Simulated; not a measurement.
# BW2: one candidate structure

Aim: relax BW2 from this start, structure reported for this formula (I4/mcm, No. 140), and see where it ends.

Computed with an electronic-structure code (DFT PBE, scalar-relativistic, plane waves, PAW, unless a step's input says otherwise).

## 1. Starting point

The structure is tetragonal, space group I4/mcm (No. 140). Conventional cell: a = 5.568 Å, b = 5.568 Å, c = 4.744 Å, α = 90.00°, β = 90.00°, γ = 90.00°. B (site symmetry 422) has 2 B at 2.37 Å and 8 W at 2.38 Å as nearest neighbours. W (site symmetry m2m) has 4 B at 2.38 Å and 3 W at 2.66 to 2.69 Å as nearest neighbours.

Structure file:

```
B W
1.0
    -2.78400    2.78400    2.37200
     2.78400   -2.78400    2.37200
     2.78400    2.78400   -2.37200
B W
2 4
Cartesian
  0.0000 0.0000 1.1860
  0.0000 0.0000 3.5580
  0.9421 3.7261 0.0000
  1.8419 0.9421 0.0000
  1.8419 -0.9421 2.3720
  0.9421 1.8419 2.3720
```

## 2. Probe: one point at the start

File input.yaml:

```yaml
crystal:
  lattice:
    - [-2.784, 2.784, 2.372]
    - [2.784, -2.784, 2.372]
    - [2.784, 2.784, -2.372]
  atoms:
    - { symbol: B, position: [0.25, 0.25, 0.0] }
    - { symbol: B, position: [0.75, 0.75, 0.0] }
    - { symbol: W, position: [0.6692, 0.1692, 0.8384] }
    - { symbol: W, position: [0.1692, 0.3308, 0.5] }
    - { symbol: W, position: [0.3308, 0.8308, 0.1616] }
    - { symbol: W, position: [0.8308, 0.6692, 0.5] }
basis:
  ecutwfc: 420
kpoints:
  mp_grid: { grid: [6, 6, 6] }
hamiltonian:
  xc: pbe
scf:
  occupations: { method: gaussian, width: 0.1 }
  lower_state_search: "off"
output:
  forces: true
  stress: true
  eigenvalues: true
```

Command:

```
$ dft run input.yaml --threads 1 --pin off --max-ram 2560MiB --backend cpu --events-out ev --progress --plain --runs-dir out
```

Log, shortened:

```text
Warning: RAYON_NUM_THREADS=1 ignored (pool sized by the plan → 1); use --threads N
[...]
Pseudopotentials: kind: paw
Pseudopotential: B, paw, valence charge 3, recommended cutoff 420 eV (normal), B.paw
Pseudopotential: W, paw, valence charge 14, recommended cutoff 420 eV (normal), W.paw
Functional definition: PBE
[...]
Crystal: 6 atoms, lattice volume = 73.538 Å³
Basis set: ecut = 420 eV, 1463 PW (Γ), exchange–correlation on 64×64×64 points (8 copies of the dense FFT grid, shifted against one another)
Bands: 38, of which v1, the nominal top of the filled ones, is band 31 counted from 1 (30 counted from 0)
Symmetry: 16 space group operations
Space group: I4/mcm (ITA 140), of the structure as read, at distance tolerance 4.2e-5 Å
k-points: 30 of 216
[...]
SCF iter   1: F=—  HF=-41852.705770 eV  |F-HF|=—  |Δ(HF+E_count)|=         —  Δρ=5.01e-3  dr2=7.20e-3  ethr=1.77e-3  ⟨swp⟩=5.3  Hψ=4502  notcnv=0
[...]
SCF iter   6: F=-41852.705931 eV  HF=-41852.705931 eV  |F-HF|=5.82e-11  |Δ(HF+E_count)|=   1.20e-9  Δρ=8.56e-7  dr2=3.00e-10  ethr=3.46e-11  ⟨swp⟩=5.8  Hψ=3979  notcnv=0
[...]
SCF converged after 6 iterations
Free energy (F): -41852.705931 eV
[...]
E sigma→0 (E₀):  -41852.699955 eV
Entropy (-TS):   -0.011952 eV (-1.992 meV/atom)
Fermi energy:    21.791400 eV
[...]
--- Forces (eV/Å), atoms counted from 1 ---
  atom   1  B     -0.00000000     0.00000000     0.00000000
  atom   2  B      0.00000000     0.00000000     0.00000000
  atom   3  W      0.06281101     0.06281101     0.00000000
  atom   4  W     -0.06281101     0.06281101    -0.00000000
  atom   5  W     -0.06281101    -0.06281101     0.00000000
  atom   6  W      0.06281101    -0.06281101     0.00000000
[...]
--- Stress (GPa, compression-positive) ---
        3.787428       0.000000       0.000000
        0.000000       3.787428       0.000000
       -0.000000       0.000000       6.768755
  P = ⅓ Tr σ = 4.7812 GPa (47.812 kbar)
--- Band table (eV; the first three rows and the last of 30) ---
[...]
```

Run time: 2 s. Hardware: 1 thread of Intel Xeon 6975P-C (Granite Rapids), shared host; peak memory 0.39 GiB.

The probe gives pressure 4.8 GPa, largest force 0.09 eV/Å, gap on this mesh none (metal). With stress or forces this large, a rough relaxation on a coarse mesh goes ahead of the careful one.

## 3. A loose first relaxation

Edit input.yaml of step 2 so:

```diff
@@ -25 +25,6 @@
   eigenvalues: true
+relax:
+  adjacent_minimum: "off"
+  f_tol: 0.04
+  max_steps: 70
+  cell: { stress_tol: 0.4 }
```

Command:

```
$ dft run input.yaml --threads 1 --pin off --max-ram 2560MiB --backend cpu --events-out ev --progress --plain --runs-dir out
```

Log:

```text
Warning: RAYON_NUM_THREADS=1 ignored (pool sized by the plan → 1); use --threads N
Engine: dft, x86_64-unknown-linux-gnu
Pseudopotentials: kind: paw
Pseudopotential: B, paw, valence charge 3, recommended cutoff 420 eV (normal), B.paw
Pseudopotential: W, paw, valence charge 14, recommended cutoff 420 eV (normal), W.paw
Functional definition: PBE
  parameter kappa = 0.804
  parameter beta = 0.06672455060314922
  exchange = pbe_x(kappa = kappa, mu = beta*pi^2/3)
  correlation = pbe_c(beta = beta)
Crystal: 6 atoms, lattice volume = 73.538 Å³
Basis set: ecut = 420 eV, 1463 PW (Γ), exchange–correlation on 64×64×64 points (8 copies of the dense FFT grid, shifted against one another)
Bands: 38, of which v1, the nominal top of the filled ones, is band 31 counted from 1 (30 counted from 0)
Symmetry: 16 space group operations
Space group: I4/mcm (ITA 140), of the structure as read, at distance tolerance 4.2e-5 Å
k-points: 30 of 216
Non-local potential: B, projectors of the file, l = 0: 2, l = 1: 2, l = 2: 1
Non-local potential: W, projectors of the file, l = 0: 3, l = 1: 2, l = 2: 2, l = 3: 1
PAW form: soft (Blöchl's): semilocal exchange-correlation on the pseudo side does not see the compensation charge
PAW one-centre angular grid: B, 110 points (default); XC on 64 Gauss nodes
PAW one-centre angular grid: W, 590 points (default); XC on 64 Gauss nodes
Initial density: superposition of atomic densities (neutral atoms: chi_scale 0, normalization atom), corrected by the library's trained network
Initial wavefunctions: pseudopotential atomic-orbital guess
Functional: x = pbe(κ = 0.804, μ = 0.2195149727645171), c = pbe(β = 0.06672455060314922)
SCF iter   1: F=—  HF=-41852.705770 eV  |F-HF|=—  |Δ(HF+E_count)|=         —  Δρ=5.01e-3  dr2=7.20e-3  ethr=1.77e-3  ⟨swp⟩=5.3  Hψ=4502  notcnv=0
preconditioner: auto → Kerker (q_TF=auto, 2.652 Å⁻¹)  [metal: Δε(μ)=0.048 eV  Ē_g=6.417 eV  σ=0.100 eV  W_gap=0.27  n_scr=18 (ndim 8)  ℏωp=23.7 eV  f_vac=0.000  D(μ)=2.34/eV (n_scr^D=16)]
SCF iter   2: F=—  HF=-41852.705752 eV  |F-HF|=—  |Δ(HF+E_count)|=   1.75e-5  Δρ=2.94e-3  dr2=2.58e-3  ethr=1.16e-5  ⟨swp⟩=1.2  Hψ=1387  notcnv=0
SCF iter   3: F=—  HF=-41852.705917 eV  |F-HF|=—  |Δ(HF+E_count)|=   1.65e-4  Δρ=2.25e-4  dr2=2.04e-5  ethr=4.15e-6  ⟨swp⟩=2.1  Hψ=1411  notcnv=0
SCF iter   4: F=—  HF=-41852.705931 eV  |F-HF|=—  |Δ(HF+E_count)|=   1.34e-5  Δρ=3.54e-5  dr2=3.57e-7  ethr=3.29e-8  ⟨swp⟩=2.4  Hψ=1793  notcnv=0
iter 5 did not close the SCF: its close was put off for the readings that it lacked (scf_convergence_deferred on its scf_iter line)
SCF iter   5: F=-41852.705931 eV  HF=-41852.705931 eV  |F-HF|=3.43e-9  |Δ(HF+E_count)|=   4.81e-8  Δρ=7.09e-6  dr2=2.09e-8  ethr=5.76e-10  ⟨swp⟩=2.4  Hψ=1779  notcnv=0
SCF iter   6: F=-41852.705931 eV  HF=-41852.705931 eV  |F-HF|=4.37e-11  |Δ(HF+E_count)|=   1.21e-9  Δρ=8.24e-7  dr2=2.86e-10  ethr=3.36e-11  ⟨swp⟩=5.8  Hψ=3974  notcnv=0
SCF 1 converged in 6 iterations: F = -41852.705931 eV  dr2 = 2.86e-10
relax step   1: F+E_penalty+E_count = -41852.70593065 eV  Δ(F+E_penalty+E_count) = +0.000e0 eV  max|allowed force component| = 6.281e-2 eV/Å  Δτ_max = 0.0000 Å  P = +4.781 GPa  Ω = 73.538 Å³  (6 SCF iters, dr2 threshold 1.00e-7 eV, accepted)
Crystal: 6 atoms, lattice volume = 76.400 Å³
Basis set: ecut = 420 eV, 1521 PW (Γ), exchange–correlation on 64×64×64 points (8 copies of the dense FFT grid, shifted against one another)
Initial density: handed on by an earlier stage of this run
Initial wavefunctions: those handed on with the density
iter 1 solved again at ethr=1.74e-5 eV; its pass at ethr=3.10e-3 eV (dr2=1.08e-2 eV) is discarded
SCF iter   1: F=—  HF=-41852.670291 eV  |F-HF|=—  |Δ(HF+E_count)|=         —  Δρ=4.62e-3  dr2=1.11e-2  ethr=1.74e-5  ⟨swp⟩=1.5  Hψ=6192  notcnv=0
preconditioner: auto → Kerker (q_TF=auto, 2.635 Å⁻¹)  [metal: Δε(μ)=0.041 eV  Ē_g=6.172 eV  σ=0.100 eV  W_gap=0.23  n_scr=18 (ndim 8)  ℏωp=23.3 eV  f_vac=0.000  D(μ)=2.21/eV (n_scr^D=16)]
SCF iter   2: F=—  HF=-41852.668287 eV  |F-HF|=—  |Δ(HF+E_count)|=   2.00e-3  Δρ=2.73e-3  dr2=4.22e-3  ethr=1.74e-5  ⟨swp⟩=1.0  Hψ=1140  notcnv=0
SCF iter   3: F=—  HF=-41852.667068 eV  |F-HF|=—  |Δ(HF+E_count)|=   1.22e-3  Δρ=2.93e-4  dr2=7.13e-5  ethr=6.81e-6  ⟨swp⟩=2.0  Hψ=1588  notcnv=0
SCF iter   4: F=—  HF=-41852.667078 eV  |F-HF|=—  |Δ(HF+E_count)|=   9.14e-6  Δρ=4.95e-5  dr2=1.69e-6  ethr=1.15e-7  ⟨swp⟩=2.1  Hψ=1563  notcnv=0
iter 5 did not close the SCF: its close was put off for the readings that it lacked (scf_convergence_deferred on its scf_iter line)
SCF iter   5: F=-41852.667077 eV  HF=-41852.667077 eV  |F-HF|=2.13e-8  |Δ(HF+E_count)|=   1.57e-7  Δρ=9.59e-6  dr2=6.02e-8  ethr=2.72e-9  ⟨swp⟩=2.0  Hψ=1588  notcnv=0
SCF iter   6: F=-41852.667077 eV  HF=-41852.667077 eV  |F-HF|=1.31e-10  |Δ(HF+E_count)|=   4.00e-9  Δρ=1.38e-6  dr2=8.44e-10  ethr=9.71e-11  ⟨swp⟩=2.5  Hψ=3547  notcnv=0
SCF 2 converged in 6 iterations: F = -41852.667077 eV  dr2 = 8.44e-10
relax step   2: F+E_penalty+E_count = -41852.66707740 eV  Δ(F+E_penalty+E_count) = +3.885e-2 eV  max|allowed force component| = 2.162e-1 eV/Å  Δτ_max = 0.0217 Å  P = -7.353 GPa  Ω = 76.400 Å³  energy of the carried Pulay correction = -2.173e-3 eV  (6 SCF iters, dr2 threshold 6.00e-7 eV, rejected (line search))
Crystal: 6 atoms, lattice volume = 74.641 Å³
Basis set: ecut = 420 eV, 1481 PW (Γ), exchange–correlation on 64×64×64 points (8 copies of the dense FFT grid, shifted against one another)
iter 1 solved again at ethr=5.92e-6 eV; its pass at ethr=3.10e-3 eV (dr2=3.67e-3 eV) is discarded
SCF iter   1: F=—  HF=-41852.727000 eV  |F-HF|=—  |Δ(HF+E_count)|=         —  Δρ=2.77e-3  dr2=3.75e-3  ethr=5.92e-6  ⟨swp⟩=2.1  Hψ=6298  notcnv=0
preconditioner: auto → Kerker (q_TF=auto, 2.645 Å⁻¹)  [metal: Δε(μ)=0.023 eV  Ē_g=6.327 eV  σ=0.100 eV  W_gap=0.13  n_scr=18 (ndim 8)  ℏωp=23.5 eV  f_vac=0.000  D(μ)=2.42/eV (n_scr^D=16)]
SCF iter   2: F=—  HF=-41852.726350 eV  |F-HF|=—  |Δ(HF+E_count)|=   6.50e-4  Δρ=1.64e-3  dr2=1.45e-3  ethr=5.92e-6  ⟨swp⟩=1.0  Hψ=1140  notcnv=0
SCF iter   3: F=—  HF=-41852.725940 eV  |F-HF|=—  |Δ(HF+E_count)|=   4.10e-4  Δρ=1.67e-4  dr2=2.28e-5  ethr=2.34e-6  ⟨swp⟩=2.1  Hψ=1553  notcnv=0
SCF iter   4: F=—  HF=-41852.725947 eV  |F-HF|=—  |Δ(HF+E_count)|=   6.82e-6  Δρ=3.06e-5  dr2=5.33e-7  ethr=3.67e-8  ⟨swp⟩=2.0  Hψ=1557  notcnv=0
SCF iter   5: F=—  HF=-41852.725948 eV  |F-HF|=—  |Δ(HF+E_count)|=   8.64e-7  Δρ=5.17e-6  dr2=1.66e-8  ethr=8.59e-10  ⟨swp⟩=2.1  Hψ=1622  notcnv=0
SCF iter   6: F=-41852.725948 eV  HF=-41852.725948 eV  |F-HF|=6.55e-11  |Δ(HF+E_count)|=   1.31e-9  Δρ=7.06e-7  dr2=2.10e-10  ethr=6.19e-12  ⟨swp⟩=5.6  Hψ=4429  notcnv=0
SCF 3 converged in 6 iterations: F = -41852.725948 eV  dr2 = 2.10e-10
relax step   3: F+E_penalty+E_count = -41852.72594808 eV  Δ(F+E_penalty+E_count) = -2.002e-2 eV  max|allowed force component| = 3.181e-2 eV/Å  Δτ_max = 0.0072 Å  P = -0.250 GPa  Ω = 74.641 Å³  energy of the carried Pulay correction = -8.469e-4 eV  (6 SCF iters, accepted)
Initial wavefunctions: pseudopotential atomic-orbital guess (no wavefunctions were taken with the density)
iter 1 solved again at ethr=5.72e-9 eV; its pass at ethr=3.10e-3 eV (dr2=3.54e-6 eV) is discarded
SCF iter   1: F=—  HF=-41852.726812 eV  |F-HF|=—  |Δ(HF+E_count)|=         —  Δρ=1.23e-4  dr2=4.44e-7  ethr=5.72e-9  ⟨swp⟩=4.1  Hψ=8006  notcnv=0
preconditioner: auto → Kerker (q_TF=auto, 2.645 Å⁻¹)  [metal: Δε(μ)=0.017 eV  Ē_g=6.324 eV  σ=0.100 eV  W_gap=0.09  n_scr=18 (ndim 8)  ℏωp=23.5 eV  f_vac=0.000  D(μ)=2.45/eV (n_scr^D=16)]
SCF iter   2: F=—  HF=-41852.726840 eV  |F-HF|=—  |Δ(HF+E_count)|=   2.83e-5  Δρ=6.32e-5  dr2=1.19e-7  ethr=7.16e-10  ⟨swp⟩=1.0  Hψ=1140  notcnv=0
iter 3 did not close the SCF: its close was put off for the readings that it lacked (scf_convergence_deferred on its scf_iter line)
SCF iter   3: F=-41852.726844 eV  HF=-41852.726844 eV  |F-HF|=1.53e-10  |Δ(HF+E_count)|=   3.70e-6  Δρ=1.30e-6  dr2=3.11e-10  ethr=1.92e-10  ⟨swp⟩=2.5  Hψ=2093  notcnv=0
iter 4 did not close the SCF: its close was put off for the readings that it lacked (scf_convergence_deferred on its scf_iter line)
SCF iter   4: F=-41852.726844 eV  HF=-41852.726844 eV  |F-HF|=7.28e-12  |Δ(HF+E_count)|=  1.82e-10  Δρ=3.14e-7  dr2=2.83e-11  ethr=1.00e-12  ⟨swp⟩=1.0  Hψ=1140  notcnv=0
iter 5 did not close the SCF: its close was put off for the readings that it lacked (scf_convergence_deferred on its scf_iter line)
SCF iter   5: F=-41852.726844 eV  HF=-41852.726844 eV  |F-HF|=0.00e0  |Δ(HF+E_count)|=  2.18e-11  Δρ=3.40e-8  dr2=7.71e-13  ethr=1.00e-12  ⟨swp⟩=1.0  Hψ=1140  notcnv=0
iter 6 did not close the SCF: its close was put off for the readings that it lacked (scf_convergence_deferred on its scf_iter line)
SCF iter   6: F=-41852.726844 eV  HF=-41852.726844 eV  |F-HF|=7.28e-12  |Δ(HF+E_count)|=  7.28e-12  Δρ=6.03e-9  dr2=4.90e-14  ethr=1.00e-12  ⟨swp⟩=1.0  Hψ=1140  notcnv=0
SCF iter   7: F=-41852.726844 eV  HF=-41852.726844 eV  |F-HF|=2.18e-11  |Δ(HF+E_count)|=  1.46e-11  Δρ=1.27e-9  dr2=8.88e-16  ethr=1.00e-12  ⟨swp⟩=1.2  Hψ=2446  notcnv=0
SCF 4 converged in 7 iterations: F = -41852.726844 eV  dr2 = 8.88e-16
relax step   4: F+E_penalty+E_count = -41852.72684374 eV  Δ(F+E_penalty+E_count) = -8.957e-4 eV  max|allowed force component| = 3.178e-2 eV/Å  Δτ_max = 0.0000 Å  P = -0.245 GPa  Ω = 74.641 Å³  stress off target by 3.04e-1 GPa  SCF on the basis re-selected at this cell (its energy is not comparable with the rows above)  (7 SCF iters)
basis re-selected at this cell: Δ(F+E_penalty+E_count) = -8.957e-4 eV, ΔP = +0.005 GPa vs the last step (what re-selecting the basis moved, of the pressure what is left beyond the Pulay correction that the steps carried, after the strain that the cell walked since its last selection, with what the two solves' SCF thresholds leave and, on support functions, any second-order correction that the steps lacked; it is no measure of the basis error at this ecutwfc). This SCF's stress stands 3.04e-1 GPa from its target on what of the cell is left free (relax.cell.stress_tol is 4.00e-1 GPa) and its largest allowed force component is 3.18e-2 eV/Å (relax.f_tol is 4.00e-2 eV/Å): within both
SCF converged after 7 iterations
Free energy (F): -41852.726844 eV
Harris-Foulkes:  -41852.726844 eV  (|F-HF|=2.18e-11)
Internal energy: -41852.714603 eV  (E = F + TS)
E sigma→0 (E₀):  -41852.720723 eV
Entropy (-TS):   -0.012241 eV (-2.040 meV/atom)
Fermi energy:    21.433083 eV
--- Per-component energies (eV) ---
  E_band       = -314.565326
  E_kinetic    = 1900.158121
  E_local      = -2570.233780  (includes V_loc(G=0)·N_el)
  E_nonlocal   = 22.214892
  E_hartree    = 936.667864
  E_xc         = -1134.328469
  E_vxc        = -1034.525134  (∫ρ·V_xc dr)
  E_paw        = -34406.999827  (= ΣΔE_a)
  E_vpaw       = -505.514933  (= ΣTr[D̂ρ^β])
  E_aug_tail   = -0.000221  (compensation charges beyond the density's cutoff)
  E_ewald      = -6600.193182
  E_smearing   = -0.012241  (= −TS)
  E_closure    = -0.000000  (closes the sum)
  Σ components = -41852.726844   (vs F -41852.726844, Δ=0.00e0)
--- Forces (eV/Å), atoms counted from 1 ---
  atom   1  B      0.00000000     0.00000000     0.00000000
  atom   2  B     -0.00000000     0.00000000     0.00000000
  atom   3  W     -0.03178437    -0.03178437     0.00000000
  atom   4  W      0.03178437    -0.03178437     0.00000000
  atom   5  W      0.03178437     0.03178437     0.00000000
  atom   6  W     -0.03178437     0.03178437     0.00000000
  max |Σ_I F_I| component: 2.08e-17 eV/Å
--- Stress (GPa, compression-positive) ---
       -0.304298       0.000000       0.000000
        0.000000      -0.304298      -0.000000
        0.000000      -0.000000      -0.126189
  P = ⅓ Tr σ = -0.2449 GPa (-2.449 kbar)
--- Band table (eV; the first three rows and the last of 30) ---
  k-point 0: bands = ["-52.7332", "-52.6529", "-52.5869", "-52.5869", "-17.3140", "-17.2841", "-17.2841", "-17.2111", "-17.2111", "-17.1053", "-17.0223", "-16.7837", "-16.7298", "-16.4608", "-16.4199", "-16.4199", "9.2099", "13.1196", "15.5031", "16.7655", "16.7655", "16.8747", "17.0997", "17.9697", "17.9697", "18.1299", "18.1299", "18.7038", "19.8157", "20.2871", "21.4114", "22.2405", "22.2405", "22.7951", "23.7829", "23.7829", "24.6238", "26.9023"]
  k-point 1: bands = ["-52.7254", "-52.6542", "-52.5934", "-52.5869", "-17.3227", "-17.3120", "-17.2845", "-17.2113", "-17.1983", "-17.0608", "-16.9690", "-16.8224", "-16.6926", "-16.4847", "-16.4684", "-16.4248", "9.5372", "13.3218", "14.9830", "16.0379", "17.0621", "17.2442", "17.4357", "17.6278", "17.7896", "17.9795", "18.2155", "18.5872", "20.0057", "20.3826", "21.3472", "21.5825", "21.7303", "23.4216", "23.8856", "24.4846", "24.8343", "25.9485"]
  k-point 2: bands = ["-52.7072", "-52.6560", "-52.6099", "-52.5870", "-17.3606", "-17.2853", "-17.2730", "-17.1837", "-17.1718", "-17.0102", "-16.9387", "-16.8967", "-16.6154", "-16.5936", "-16.4935", "-16.4391", "10.3769", "13.8497", "14.1305", "15.4102", "16.3219", "16.9467", "17.5425", "17.6218", "17.6286", "18.0750", "18.4086", "18.7898", "20.4297", "20.7319", "21.0854", "21.1238", "21.3189", "23.3298", "23.9386", "25.1461", "25.2324", "25.3233"]
  k-point 29: bands = ["-52.6554", "-52.6554", "-52.6367", "-52.6132", "-17.5703", "-17.3756", "-17.3212", "-17.1091", "-17.0766", "-17.0766", "-16.7630", "-16.7616", "-16.5642", "-16.5642", "-16.5337", "-16.5337", "12.4866", "13.5663", "14.3348", "14.3348", "15.9224", "16.3104", "16.3104", "17.5763", "18.0347", "18.9734", "19.4885", "19.5616", "19.5616", "19.6148", "20.3495", "21.4010", "21.4010", "21.6942", "22.6524", "23.8634", "23.8634", "24.9072"]
--- Relaxed structure (3 steps of the walk, 2 accepted, 1 SCFs on fresh bases) ---
  F+E_penalty+E_count = -41852.72684374 eV   max|allowed force component| = 3.178e-2 eV/Å   (the final SCF, on the basis selected at the relaxed cell)
  cell:  # Å, volume = 74.6406 Å³
    - [-2.7881176363285145, 2.7881176363285145, 2.400452969406711]
    - [2.7881176363285145, -2.7881176363285145, 2.400452969406711]
    - [2.7881176363285145, 2.7881176363285145, -2.400452969406711]
  atoms:
    - { symbol: B, position: [0.24999999999999997, 0.24999999999999997, -2.5962695701281227e-20] }
    - { symbol: B, position: [0.7499999999999999, 0.7499999999999999, -2.596269570128123e-20] }
    - { symbol: W, position: [0.6701170546228632, 0.1701170546228633, 0.8402341092457265] }
    - { symbol: W, position: [0.17011705462286328, 0.3298829453771367, 0.5] }
    - { symbol: W, position: [0.32988294537713664, 0.8298829453771367, 0.15976589075427344] }
    - { symbol: W, position: [0.8298829453771367, 0.6701170546228632, 0.5] }
```

Wall time 9.4 s (1 thread of Intel Xeon 6975P-C (Granite Rapids), shared host); peak memory 0.41 GiB.

Relaxation path:

| step | energy from step 1 (eV/cell) | largest force component (eV/Å) | pressure (GPa) | volume (Å³) |
| --- | --- | --- | --- | --- |
| 1 | 0.0000 | 0.0628 | 4.78 | 73.54 |
| 2 | 0.0389 | 0.2162 | -7.35 | 76.40 |
| 3 | -0.0200 | 0.0318 | -0.25 | 74.64 |
| 4 | -0.0209 | 0.0318 | -0.24 | 74.64 |

Step 1 is the start. Step 4 repeats the geometry before it on a plane-wave basis chosen anew for that cell, so its energy need not be comparable with the rows above. Step 2 was tried and not accepted.

Lengths and angles in the start's conventional setting:

|  | before | after | change |
| --- | --- | --- | --- |
| a (Å) | 5.568 | 5.576 | +0.1 % |
| b (Å) | 5.568 | 5.576 | +0.1 % |
| c (Å) | 4.744 | 4.801 | +1.2 % |
| volume (Å³/atom) | 12.26 | 12.44 | +1.5 % |
| shortest distance (Å) | 2.372 | 2.393 | +0.9 % |
| space group (0.01 Å) | I4/mcm | I4/mcm | same |

Forces and stress were held to the start's 16 operations: a distortion of lower symmetry was not tested.

(Part 1 of 2 ends here.)
